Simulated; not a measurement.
# GaNH2 (triplet): PBE, r2SCAN, PBE0, B3LYP, wB97M-V, B2PLYP over vertical spin and charge gaps, cc-pVTZ

Aim: run GaNH2 (triplet) with these functionals over vertical spin and charge gaps, and hold them against the top wave-function level at the same points.

Program: an electronic-structure code, Gaussian basis. Level of theory: cc-pVTZ, all electrons in the functionals, frozen cores in the correlation of double hybrids and RPA. These are calculated values, not measurements.

The runs, in order: PBE, r2SCAN, PBE0, B3LYP, wB97M-V, B2PLYP, at charge 0, triplet; charge 0, singlet; charge 0, quintet; charge 1, doublet; charge 1, quartet.

13 further runs of the same task are left out: 8 for a known fault of the program, 5 set aside as unsound or not needed.

### Step 1. The system

The geometry is a PBE0/def2-TZVP stationary point (not a proven minimum). No spin-orbit coupling is included. The filled d shell of Ga may be among the frozen orbitals whatever the setting's name suggests; the logs give the count.

4 atoms, charge 0, spin multiplicity 3.

Atoms are counted from 1 here; the program's logs count them from 0.

Bond lengths: N1–Ga2 1.886 Å, N1–H3 1.014 Å, N1–H4 1.014 Å. Angles: Ga2–N1–H3 111.5°, Ga2–N1–H4 111.5°, H3–N1–H4 109.1°.

No dispersion term is added; wB97M-V holds VV10 nonlocal correlation. B3LYP takes the VWN-RPA correlation.

The geometry shown and the zero of energy belong to the point charge 0, triplet. The yardstick, UCCSD(T), and other wave-function levels (R restricted, U unrestricted, valence and pair active spaces) come from earlier runs.

### Step 2. PBE, charge 0, triplet

File in.yaml:

```yaml
crystal:
  periodic: [false, false, false]
  atoms:
    - {symbol: N, position_ang: [-0.104201, 0.000000, 1.521268]}
    - {symbol: Ga, position_ang: [0.011438, 0.000000, -0.361116]}
    - {symbol: H, position_ang: [0.328389, -0.826162, 1.919816]}
    - {symbol: H, position_ang: [0.328389, 0.826162, 1.919816]}
basis:
  gaussian: {orbitals: cc-pVTZ}
magnetization: {spin_polarized: true, initial_magnetization: 2}
hamiltonian: {xc: {name: PBE}}
output: {orbitals: {seedname: orbitals}}
```

Started as:

```bash
dft run in.yaml --threads 2 --pin off --events-out ev --progress --plain --max-ram 24576MiB --backend cuda --devices 0, --max-vram 18GiB
```

Log, shortened:

```text
Functional definition: PBE
  name "PBE"
  cite "Perdew, Burke & Ernzerhof, Phys. Rev. Lett. 77, 3865 (1996) doi:10.1103/PhysRevLett.77.3865"
  parent pbe
[...]
658 factors; their error is unknown
[...]
mean field -53889.88363148 eV, -1980.4166955818 hartree, gradient 4.5e-6 eV, S^2 2.002968; 6 other end points of the search recorded, 0 dependent functions left out
reference -53889.88366573 eV, -1980.4166968406 hartree; 21, 19 occupied and 80, 82 virtual orbitals, 658 factors
Total energy: -53889.88366573 eV, -1980.4166968406 hartree
```

Wall time 7 s (1 × H100 (card shared with other runs) with 2 threads of AMD EPYC 7R13, shared host); peak host memory 0.77 GiB.

From the report: ⟨S²⟩ of the determinant 2.003 (pure triplet: 2.00).

### Step 3. PBE, charge 0, singlet

in.yaml: that of step 2 with these lines changed.

```diff
@@ -9,3 +9,2 @@
   gaussian: {orbitals: cc-pVTZ}
-magnetization: {spin_polarized: true, initial_magnetization: 2}
 hamiltonian: {xc: {name: PBE}}
```

Started as:

```bash
dft run in.yaml --threads 1 --pin off --events-out ev --progress --plain --max-ram 4096MiB --backend cpu
```

Log, shortened:

```text
Functional definition: PBE
  name "PBE"
  cite "Perdew, Burke & Ernzerhof, Phys. Rev. Lett. 77, 3865 (1996) doi:10.1103/PhysRevLett.77.3865"
  parent pbe
[...]
658 factors; their error is unknown
[...]
mean field -53892.62508452 eV, -1980.5174421229 hartree, gradient 8.1e-5 eV, S^2 0.000000; 0 other end points of the search recorded, 0 dependent functions left out
reference -53892.62511452 eV, -1980.5174432252 hartree; 20, 20 occupied and 81, 81 virtual orbitals, 658 factors
Total energy: -53892.62511452 eV, -1980.5174432252 hartree
```

Wall time 0.88 s (1 thread of AMD EPYC 7R13, shared host).

From charge 0, triplet: -2.741 eV.

### Step 4. PBE, charge 0, quintet

in.yaml: that of step 3 with these lines changed.

```diff
@@ -9,2 +9,3 @@
   gaussian: {orbitals: cc-pVTZ}
+magnetization: {spin_polarized: true, initial_magnetization: 4}
 hamiltonian: {xc: {name: PBE}}
```

Started as:

```bash
dft run in.yaml --threads 2 --pin off --events-out ev --progress --plain --max-ram 24576MiB --backend cuda --devices 0, --max-vram 18GiB
```

Log, shortened:

```text
Functional definition: PBE
  name "PBE"
  cite "Perdew, Burke & Ernzerhof, Phys. Rev. Lett. 77, 3865 (1996) doi:10.1103/PhysRevLett.77.3865"
  parent pbe
[...]
658 factors; their error is unknown
[...]
mean field -53884.87029766 eV, -1980.2324589620 hartree, gradient 2.8e-5 eV, S^2 6.003804; 4 other end points of the search recorded, 0 dependent functions left out
reference -53884.87033202 eV, -1980.2324602250 hartree; 22, 18 occupied and 79, 83 virtual orbitals, 658 factors
Total energy: -53884.87033202 eV, -1980.2324602250 hartree
```

It took 7 s on 1 × H100 (card shared with other runs) with 2 threads of AMD EPYC 7R13, shared host; peak host memory 0.77 GiB.

From the report: ⟨S²⟩ of the determinant 6.004 (pure quintet: 6.00).

From charge 0, triplet: +5.013 eV.

### Step 5. PBE, charge 1, doublet

in.yaml: that of step 4 with these lines changed.

```diff
@@ -9,3 +9,4 @@
   gaussian: {orbitals: cc-pVTZ}
-magnetization: {spin_polarized: true, initial_magnetization: 4}
+total_charge: 1
+magnetization: {spin_polarized: true, initial_magnetization: 1}
 hamiltonian: {xc: {name: PBE}}
```

The command is unchanged.

Log, shortened:

```text
Functional definition: PBE
  name "PBE"
  cite "Perdew, Burke & Ernzerhof, Phys. Rev. Lett. 77, 3865 (1996) doi:10.1103/PhysRevLett.77.3865"
  parent pbe
[...]
658 factors; their error is unknown
[...]
mean field -53884.17739579 eV, -1980.2069952879 hartree, gradient 5.8e-5 eV, S^2 0.756363; 1 other end points of the search recorded, 0 dependent functions left out
reference -53884.17743199 eV, -1980.2069966185 hartree; 20, 19 occupied and 81, 82 virtual orbitals, 658 factors
Total energy: -53884.17743199 eV, -1980.2069966185 hartree
```

It took 7.5 s on 1 × H100 (card shared with other runs) with 2 threads of AMD EPYC 7R13, shared host; peak host memory 0.77 GiB.

From the report: ⟨S²⟩ of the determinant 0.756 (pure doublet: 0.75).

From charge 0, triplet: +5.706 eV.

### Step 6. PBE, charge 1, quartet

in.yaml: that of step 5 with these lines changed.

```diff
@@ -10,3 +10,3 @@
 total_charge: 1
-magnetization: {spin_polarized: true, initial_magnetization: 1}
+magnetization: {spin_polarized: true, initial_magnetization: 3}
 hamiltonian: {xc: {name: PBE}}
```

Launched as before.

Log, shortened:

```text
Functional definition: PBE
  name "PBE"
  cite "Perdew, Burke & Ernzerhof, Phys. Rev. Lett. 77, 3865 (1996) doi:10.1103/PhysRevLett.77.3865"
  parent pbe
[...]
658 factors; their error is unknown
[...]
mean field -53879.28910308 eV, -1980.0273538445 hartree, gradient 8.2e-6 eV, S^2 3.753785; 4 other end points of the search recorded, 0 dependent functions left out
reference -53879.28914175 eV, -1980.0273552653 hartree; 21, 18 occupied and 80, 83 virtual orbitals, 658 factors
Total energy: -53879.28914175 eV, -1980.0273552653 hartree
```

Wall time 9 s (1 × H100 (card shared with other runs) with 2 threads of AMD EPYC 7R13, shared host); peak host memory 0.76 GiB.

From the report: ⟨S²⟩ of the determinant 3.754 (pure quartet: 3.75).

From charge 0, triplet: +10.595 eV.

### Step 7. r2SCAN, charge 0, triplet

in.yaml: that of step 6 with these lines changed.

```diff
@@ -9,5 +9,4 @@
   gaussian: {orbitals: cc-pVTZ}
-total_charge: 1
-magnetization: {spin_polarized: true, initial_magnetization: 3}
-hamiltonian: {xc: {name: PBE}}
-output: {orbitals: {seedname: orbitals}}
+magnetization: {spin_polarized: true, initial_magnetization: 2}
+hamiltonian: {xc: {name: r2SCAN}}
+output: {forces: true}
```

The command is unchanged.

Log:

```text
Functional definition: r2SCAN
  name "r2SCAN"
  cite "Furness, Kaplan, Ning, Perdew & Sun, J. Phys. Chem. Lett. 11, 8208 (2020) doi:10.1021/acs.jpclett.0c02405"
  cite "Furness, Kaplan, Ning, Perdew & Sun, J. Phys. Chem. Lett. 11, 9248 (2020) doi:10.1021/acs.jpclett.0c03077"
  parent r2scan
  parameter k0 = 0.174
  parameter k1 = 0.065
  parameter a1 = 4.9479
  exchange = r2scan_x(k0 = k0, k1 = k1, a1 = a1)
  correlation = r2scan_c
658 factors; their error is unknown
mean field evaluation 1: about -53889.0178 eV, gradient 4.9e1 eV
mean field evaluation 2: about -53825.2118 eV, gradient 9.9e1 eV
mean field evaluation 4: about -53897.9169 eV, gradient 9.3e0 eV
mean field evaluation 8: about -53898.5413 eV, gradient 8.7e-2 eV
mean field evaluation 16: about -53898.5279 eV, gradient 4.9e-5 eV
mean field evaluation 32: about -53898.1373 eV, gradient 4.1e-1 eV
mean field -53898.52786430 eV, -1980.7343652788 hartree, gradient 1.5e-5 eV, S^2 2.007471; 4 other end points of the search recorded, 0 dependent functions left out
the calculation of the forces begins
reference -53898.52787893 eV, -1980.7343658161 hartree; 21, 19 occupied and 80, 82 virtual orbitals, 658 factors
Total energy: -53898.52787893 eV, -1980.7343658161 hartree
Atom 0 at    -0.104201     0.000000     1.521268 Å, force    -0.056878    -0.000000    -0.122662 eV/Å
Atom 1 at     0.011438     0.000000    -0.361116 Å, force    -0.004853    -0.000000     0.060966 eV/Å
Atom 2 at     0.328389    -0.826162     1.919816 Å, force     0.030866     0.000437     0.030848 eV/Å
Atom 3 at     0.328389     0.826162     1.919816 Å, force     0.030866    -0.000437     0.030848 eV/Å
Dipole moment:     0.186213    -0.000000     0.205251 e Å
```

It took 9.5 s on 1 × H100 (card shared with other runs) with 2 threads of AMD EPYC 7R13, shared host; peak host memory 0.79 GiB.

From the report: ⟨S²⟩ of the determinant 2.007 (pure triplet: 2.00).

### Step 8. r2SCAN, charge 0, singlet

in.yaml: that of step 7 with these lines changed.

```diff
@@ -9,3 +9,2 @@
   gaussian: {orbitals: cc-pVTZ}
-magnetization: {spin_polarized: true, initial_magnetization: 2}
 hamiltonian: {xc: {name: r2SCAN}}
```

Started as:

```bash
dft run in.yaml --threads 1 --pin off --events-out ev --progress --plain --max-ram 4096MiB --backend cpu
```

Log, shortened:

```text
Functional definition: r2SCAN
  name "r2SCAN"
  cite "Furness, Kaplan, Ning, Perdew & Sun, J. Phys. Chem. Lett. 11, 8208 (2020) doi:10.1021/acs.jpclett.0c02405"
  cite "Furness, Kaplan, Ning, Perdew & Sun, J. Phys. Chem. Lett. 11, 9248 (2020) doi:10.1021/acs.jpclett.0c03077"
  parent r2scan
[...]
658 factors; their error is unknown
[...]
Total energy: -53901.11547461 eV, -1980.8294582035 hartree
Atom 0 at    -0.104201     0.000000     1.521268 Å, force     0.210851    -0.000000    -0.627994 eV/Å
Atom 1 at     0.011438     0.000000    -0.361116 Å, force    -0.168663    -0.000000    -0.091534 eV/Å
Atom 2 at     0.328389    -0.826162     1.919816 Å, force    -0.021094     0.030635     0.359764 eV/Å
Atom 3 at     0.328389     0.826162     1.919816 Å, force    -0.021094    -0.030635     0.359764 eV/Å
Dipole moment:     0.232157    -0.000000     0.126196 e Å
```

It took 2.4 s on 1 thread of AMD EPYC 7R13, shared host.

From charge 0, triplet: -2.588 eV.

### Step 9. r2SCAN, charge 0, quintet

in.yaml: that of step 8 with these lines changed.

```diff
@@ -9,2 +9,3 @@
   gaussian: {orbitals: cc-pVTZ}
+magnetization: {spin_polarized: true, initial_magnetization: 4}
 hamiltonian: {xc: {name: r2SCAN}}
```

Started as:

```bash
dft run in.yaml --threads 2 --pin off --events-out ev --progress --plain --max-ram 24576MiB --backend cuda --devices 0, --max-vram 18GiB
```

Log:

```text
Functional definition: r2SCAN
  name "r2SCAN"
  cite "Furness, Kaplan, Ning, Perdew & Sun, J. Phys. Chem. Lett. 11, 8208 (2020) doi:10.1021/acs.jpclett.0c02405"
  cite "Furness, Kaplan, Ning, Perdew & Sun, J. Phys. Chem. Lett. 11, 9248 (2020) doi:10.1021/acs.jpclett.0c03077"
  parent r2scan
  parameter k0 = 0.174
  parameter k1 = 0.065
  parameter a1 = 4.9479
  exchange = r2scan_x(k0 = k0, k1 = k1, a1 = a1)
  correlation = r2scan_c
658 factors; their error is unknown
mean field evaluation 1: about -53891.7151 eV, gradient 2.6e1 eV
mean field evaluation 2: about -53889.6502 eV, gradient 3.3e1 eV
mean field evaluation 4: about -53893.9840 eV, gradient 6.8e-1 eV
mean field evaluation 8: about -53893.9722 eV, gradient 1.3e-1 eV
mean field evaluation 16: about -53893.9722 eV, gradient 4.9e-5 eV
mean field -53893.97223243 eV, -1980.5669488954 hartree, gradient 4.9e-5 eV, S^2 6.007237; 1 other end points of the search recorded, 0 dependent functions left out
the calculation of the forces begins
reference -53893.97224558 eV, -1980.5669493787 hartree; 22, 18 occupied and 79, 83 virtual orbitals, 658 factors
Total energy: -53893.97224558 eV, -1980.5669493787 hartree
Atom 0 at    -0.104201     0.000000     1.521268 Å, force     1.519160    -0.000000     1.643716 eV/Å
Atom 1 at     0.011438     0.000000    -0.361116 Å, force    -0.375952    -0.000000    -3.038710 eV/Å
Atom 2 at     0.328389    -0.826162     1.919816 Å, force    -0.571604    -0.290825     0.697497 eV/Å
Atom 3 at     0.328389     0.826162     1.919816 Å, force    -0.571604     0.290825     0.697497 eV/Å
Dipole moment:     0.118291    -0.000000     1.100264 e Å
```

Run time: 3.6 s. Hardware: 1 × H100 (card shared with other runs) with 2 threads of AMD EPYC 7R13, shared host; peak host memory 0.78 GiB.

From the report: ⟨S²⟩ of the determinant 6.007 (pure quintet: 6.00).

From charge 0, triplet: +4.556 eV.

### Step 10. r2SCAN, charge 1, doublet

in.yaml: that of step 9 with these lines changed.

```diff
@@ -9,4 +9,4 @@
   gaussian: {orbitals: cc-pVTZ}
-magnetization: {spin_polarized: true, initial_magnetization: 4}
+total_charge: 1
+magnetization: {spin_polarized: true, initial_magnetization: 1}
 hamiltonian: {xc: {name: r2SCAN}}
-output: {forces: true}
```

Same command.

Log, shortened:

```text
Functional definition: r2SCAN
  name "r2SCAN"
  cite "Furness, Kaplan, Ning, Perdew & Sun, J. Phys. Chem. Lett. 11, 8208 (2020) doi:10.1021/acs.jpclett.0c02405"
  cite "Furness, Kaplan, Ning, Perdew & Sun, J. Phys. Chem. Lett. 11, 9248 (2020) doi:10.1021/acs.jpclett.0c03077"
  parent r2scan
[...]
658 factors; their error is unknown
[...]
mean field -53892.67968565 eV, -1980.5194486773 hartree, gradient 3.3e-5 eV, S^2 0.770972; 0 other end points of the search recorded, 0 dependent functions left out
reference -53892.67969990 eV, -1980.5194492012 hartree; 20, 19 occupied and 81, 82 virtual orbitals, 658 factors
Total energy: -53892.67969990 eV, -1980.5194492012 hartree
```

Run time: 6 s. Hardware: 1 × H100 (card shared with other runs) with 2 threads of AMD EPYC 7R13, shared host; peak host memory 0.78 GiB.

From the report: ⟨S²⟩ of the determinant 0.771 (pure doublet: 0.75).

From charge 0, triplet: +5.848 eV.

### Step 11. r2SCAN, charge 1, quartet

in.yaml: that of step 10 with these lines changed.

```diff
@@ -10,3 +10,3 @@
 total_charge: 1
-magnetization: {spin_polarized: true, initial_magnetization: 1}
+magnetization: {spin_polarized: true, initial_magnetization: 3}
 hamiltonian: {xc: {name: r2SCAN}}
```

Launched as before.

Log, shortened:

```text
Functional definition: r2SCAN
  name "r2SCAN"
  cite "Furness, Kaplan, Ning, Perdew & Sun, J. Phys. Chem. Lett. 11, 8208 (2020) doi:10.1021/acs.jpclett.0c02405"
  cite "Furness, Kaplan, Ning, Perdew & Sun, J. Phys. Chem. Lett. 11, 9248 (2020) doi:10.1021/acs.jpclett.0c03077"
  parent r2scan
[...]
658 factors; their error is unknown
[...]
mean field -53888.23658332 eV, -1980.3561676782 hartree, gradient 4.0e-6 eV, S^2 3.757408; 4 other end points of the search recorded, 0 dependent functions left out
reference -53888.23659799 eV, -1980.3561682173 hartree; 21, 18 occupied and 80, 83 virtual orbitals, 658 factors
Total energy: -53888.23659799 eV, -1980.3561682173 hartree
```

It took 7 s on 1 × H100 (card shared with other runs) with 2 threads of AMD EPYC 7R13, shared host; peak host memory 0.78 GiB.

From the report: ⟨S²⟩ of the determinant 3.757 (pure quartet: 3.75).

From charge 0, triplet: +10.291 eV.

### Step 12. PBE0, charge 0, triplet

in.yaml: that of step 11 with these lines changed.

```diff
@@ -9,4 +9,4 @@
   gaussian: {orbitals: cc-pVTZ}
-total_charge: 1
-magnetization: {spin_polarized: true, initial_magnetization: 3}
-hamiltonian: {xc: {name: r2SCAN}}
+magnetization: {spin_polarized: true, initial_magnetization: 2}
+hamiltonian: {xc: {name: PBE0}}
+output: {forces: true, orbitals: {seedname: orbitals}}
```

Same command.

Log, shortened:

```text
Functional definition: PBE0
  name "PBE0"
  cite "Adamo & Barone, J. Chem. Phys. 110, 6158 (1999) doi:10.1063/1.478522"
  cite "Perdew, Burke & Ernzerhof, Phys. Rev. Lett. 77, 3865 (1996) doi:10.1103/PhysRevLett.77.3865"
  parent pbe
[...]
698 factors; their error is unknown
[...]
mean field -53891.01508288 eV, -1980.4582756538 hartree, gradient 9.8e-6 eV, S^2 2.005876; 1 other end points of the search recorded, 0 dependent functions left out
[...]
Total energy: -53891.01510905 eV, -1980.4582766154 hartree
Atom 0 at    -0.104201     0.000000     1.521268 Å, force    -0.007794    -0.000000    -0.008211 eV/Å
Atom 1 at     0.011438     0.000000    -0.361116 Å, force     0.003445    -0.000000     0.026199 eV/Å
Atom 2 at     0.328389    -0.826162     1.919816 Å, force     0.002174     0.035663    -0.008994 eV/Å
Atom 3 at     0.328389     0.826162     1.919816 Å, force     0.002174    -0.035663    -0.008994 eV/Å
Dipole moment:     0.195969    -0.000000     0.187706 e Å
```

Wall time 9 s (1 × H100 (card shared with other runs) with 2 threads of AMD EPYC 7R13, shared host); peak host memory 0.79 GiB.

From the report: ⟨S²⟩ of the determinant 2.006 (pure triplet: 2.00).

### Step 13. PBE0, charge 0, singlet

in.yaml: that of step 12 with these lines changed.

```diff
@@ -9,3 +9,2 @@
   gaussian: {orbitals: cc-pVTZ}
-magnetization: {spin_polarized: true, initial_magnetization: 2}
 hamiltonian: {xc: {name: PBE0}}
```

Started as:

```bash
dft run in.yaml --threads 1 --pin off --events-out ev --progress --plain --max-ram 4096MiB --backend cpu
```

Log, shortened:

```text
Functional definition: PBE0
  name "PBE0"
  cite "Adamo & Barone, J. Chem. Phys. 110, 6158 (1999) doi:10.1063/1.478522"
  cite "Perdew, Burke & Ernzerhof, Phys. Rev. Lett. 77, 3865 (1996) doi:10.1103/PhysRevLett.77.3865"
  parent pbe
[...]
698 factors; their error is unknown
[...]
mean field -53893.68369405 eV, -1980.5563453054 hartree, gradient 3.6e-6 eV, S^2 0.000000; 0 other end points of the search recorded, 0 dependent functions left out
[...]
Total energy: -53893.68371644 eV, -1980.5563461283 hartree
Atom 0 at    -0.104201     0.000000     1.521268 Å, force     0.261401    -0.000000    -0.521637 eV/Å
Atom 1 at     0.011438     0.000000    -0.361116 Å, force    -0.163645     0.000000    -0.137015 eV/Å
Atom 2 at     0.328389    -0.826162     1.919816 Å, force    -0.048878     0.069835     0.329326 eV/Å
Atom 3 at     0.328389     0.826162     1.919816 Å, force    -0.048878    -0.069835     0.329326 eV/Å
Dipole moment:     0.236356    -0.000000     0.103022 e Å
```

Run time: 1.6 s. Hardware: 1 thread of AMD EPYC 7R13, shared host.

From charge 0, triplet: -2.669 eV.

### Step 14. PBE0, charge 0, quintet

in.yaml: that of step 13 with these lines changed.

```diff
@@ -9,2 +9,3 @@
   gaussian: {orbitals: cc-pVTZ}
+magnetization: {spin_polarized: true, initial_magnetization: 4}
 hamiltonian: {xc: {name: PBE0}}
```

Started as:

```bash
dft run in.yaml --threads 2 --pin off --events-out ev --progress --plain --max-ram 24576MiB --backend cuda --devices 0, --max-vram 18GiB
```

Log, shortened:

```text
Functional definition: PBE0
  name "PBE0"
  cite "Adamo & Barone, J. Chem. Phys. 110, 6158 (1999) doi:10.1063/1.478522"
  cite "Perdew, Burke & Ernzerhof, Phys. Rev. Lett. 77, 3865 (1996) doi:10.1103/PhysRevLett.77.3865"
  parent pbe
[...]
698 factors; their error is unknown
[...]
mean field -53886.33997610 eV, -1980.2864686485 hartree, gradient 3.6e-5 eV, S^2 6.004724; 0 other end points of the search recorded, 0 dependent functions left out
[...]
Total energy: -53886.34000195 eV, -1980.2864695984 hartree
Atom 0 at    -0.104201     0.000000     1.521268 Å, force     1.563076    -0.000000     1.763902 eV/Å
Atom 1 at     0.011438     0.000000    -0.361116 Å, force    -0.370627    -0.000000    -3.109168 eV/Å
Atom 2 at     0.328389    -0.826162     1.919816 Å, force    -0.596224    -0.268620     0.672633 eV/Å
Atom 3 at     0.328389     0.826162     1.919816 Å, force    -0.596224     0.268620     0.672633 eV/Å
Dipole moment:     0.115066    -0.000000     1.097176 e Å
```

Wall time 8.5 s (1 × H100 (card shared with other runs) with 2 threads of AMD EPYC 7R13, shared host); peak host memory 0.78 GiB.

From the report: ⟨S²⟩ of the determinant 6.005 (pure quintet: 6.00).

From charge 0, triplet: +4.675 eV.

### Step 15. PBE0, charge 1, doublet

in.yaml: that of step 14 with these lines changed.

```diff
@@ -9,4 +9,5 @@
   gaussian: {orbitals: cc-pVTZ}
-magnetization: {spin_polarized: true, initial_magnetization: 4}
+total_charge: 1
+magnetization: {spin_polarized: true, initial_magnetization: 1}
 hamiltonian: {xc: {name: PBE0}}
-output: {forces: true, orbitals: {seedname: orbitals}}
+output: {orbitals: {seedname: orbitals}}
```

Launched as before.

Log, shortened:

```text
Functional definition: PBE0
  name "PBE0"
  cite "Adamo & Barone, J. Chem. Phys. 110, 6158 (1999) doi:10.1063/1.478522"
  cite "Perdew, Burke & Ernzerhof, Phys. Rev. Lett. 77, 3865 (1996) doi:10.1103/PhysRevLett.77.3865"
  parent pbe
[...]
698 factors; their error is unknown
[...]
mean field -53885.24296254 eV, -1980.2461541438 hartree, gradient 4.2e-5 eV, S^2 0.766710; 0 other end points of the search recorded, 0 dependent functions left out
reference -53885.24298930 eV, -1980.2461551272 hartree; 20, 19 occupied and 81, 82 virtual orbitals, 698 factors
Total energy: -53885.24298930 eV, -1980.2461551272 hartree
```

Run time: 5.5 s. Hardware: 1 × H100 (card shared with other runs) with 2 threads of AMD EPYC 7R13, shared host; peak host memory 0.78 GiB.

From the report: ⟨S²⟩ of the determinant 0.767 (pure doublet: 0.75).

From charge 0, triplet: +5.772 eV.

[end of part 1 of 3]
